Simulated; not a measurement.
# HfSi2N2: one candidate of a structure search

Where does this trial cell of HfSi2N2 go when cell and atoms are let free?

Method: DFT PBE, scalar-relativistic, plane waves, PAW.

1 further run of the same task is left out (it didn't finish).

## (1) The starting structure

It takes space group P-3m1 (No. 164, trigonal). The conventional cell has a = 3.424 Å, b = 3.424 Å, c = 6.016 Å, α = 90.00°, β = 90.00°, γ = 120.00°. Around Hf (site symmetry -3m) lie 6 N at 2.58 Å. Si (site symmetry 3m) has 4 N at 2.06 to 2.13 Å in its first shell of neighbours. N (site symmetry 3m) has 4 Si at 2.06 to 2.13 Å and 3 Hf at 2.58 Å in its first shell of neighbours.

Structure file:

```
Hf Si N
1.0
     3.42375    0.00000    0.00000
    -1.71187    2.96505    0.00000
     0.00000    0.00000    6.01615
Hf Si N
1 2 2
Direct
  0.00000 0.00000 0.50000
  0.66667 0.33333 0.12911
  0.33333 0.66667 0.87089
  0.66667 0.33333 0.77465
  0.33333 0.66667 0.22535
```

The cell is invented: species swapped into a database cell of SrZn2N2 (P-3m1, No. 164), with Hf on the Sr sites and Si on the Zn sites. Lengths come from tabulated atomic sizes and are only a guess.

## (2) The guess as it stands, on a coarse mesh

input.yaml

```yaml
crystal:
  lattice:
    - [3.42374852, 0.0, 0.0]
    - [-1.71187426, 2.9650532, 0.0]
    - [0.0, 0.0, 6.01615158]
  atoms:
    - { symbol: Hf, position: [0.0, 0.0, 0.5] }
    - { symbol: Si, position: [0.66666667, 0.33333333, 0.12911201] }
    - { symbol: Si, position: [0.33333333, 0.66666667, 0.87088799] }
    - { symbol: "N", position: [0.66666667, 0.33333333, 0.77465302] }
    - { symbol: "N", position: [0.33333333, 0.66666667, 0.22534698] }
basis:
  ecutwfc: 420
kpoints:
  mp_grid: { grid: [6, 6, 4] }
hamiltonian:
  xc: pbe
scf:
  occupations: { method: gaussian, width: 0.1 }
  lower_state_search: "off"
output:
  forces: true
  stress: true
  eigenvalues: true
```

On the command line:

```sh
$ dft run input.yaml --threads 1 --pin off --max-ram 2560MiB --backend cpu --events-out ev --progress --plain --runs-dir out
```

The program printed, cut to the lines that bear on the results:

```text
[...]
SCF converged after 8 iterations
Free energy (F): -17757.370442 eV
[...]
E sigma→0 (E₀):  -17757.366035 eV
Entropy (-TS):   -0.008814 eV (-1.763 meV/atom)
Fermi energy:    15.669185 eV
[...]
--- Forces (eV/Å), atoms counted from 1 ---
  atom   1  Hf    -0.00000000     0.00000000     0.00000000
  atom   2  Si     0.00000000     0.00000000     2.27982608
  atom   3  Si     0.00000000     0.00000000    -2.27982608
  atom   4  N      0.00000000     0.00000000    -0.34867623
  atom   5  N      0.00000000     0.00000000     0.34867623
[...]
--- Stress (GPa, compression-positive) ---
        0.106982      -0.000000       0.000000
        0.000000       0.106982      -0.000000
        0.000000       0.000000       9.196779
  P = ⅓ Tr σ = 3.1369 GPa (31.369 kbar)
--- Band table (eV; the first three rows and the last of 24) ---
  k-point 0: bands = ["-47.2361", "-16.0150", "-15.7221", "-15.7221", "-3.2027", "-1.2563", "2.7796", "2.7807", "2.7807", "2.8044", "2.8086", "2.8086", "2.8294", "5.3918", "9.6130", "9.6130", "10.8481", "10.8481", "10.9485", "11.6415", "12.9089", "14.5932", "16.1227", "16.1227", [...]
[...]
```

It took 6 s on 1 thread of Intel Xeon at 2.50GHz (Skylake/Cascade Lake), shared host; peak memory 0.37 GiB.

From the probe: pressure 3.1 GPa, largest force 2.28 eV/Å, gap on this mesh none (metal). A cheap, loose relaxation comes first.

(Continued in part 2 of 3.)
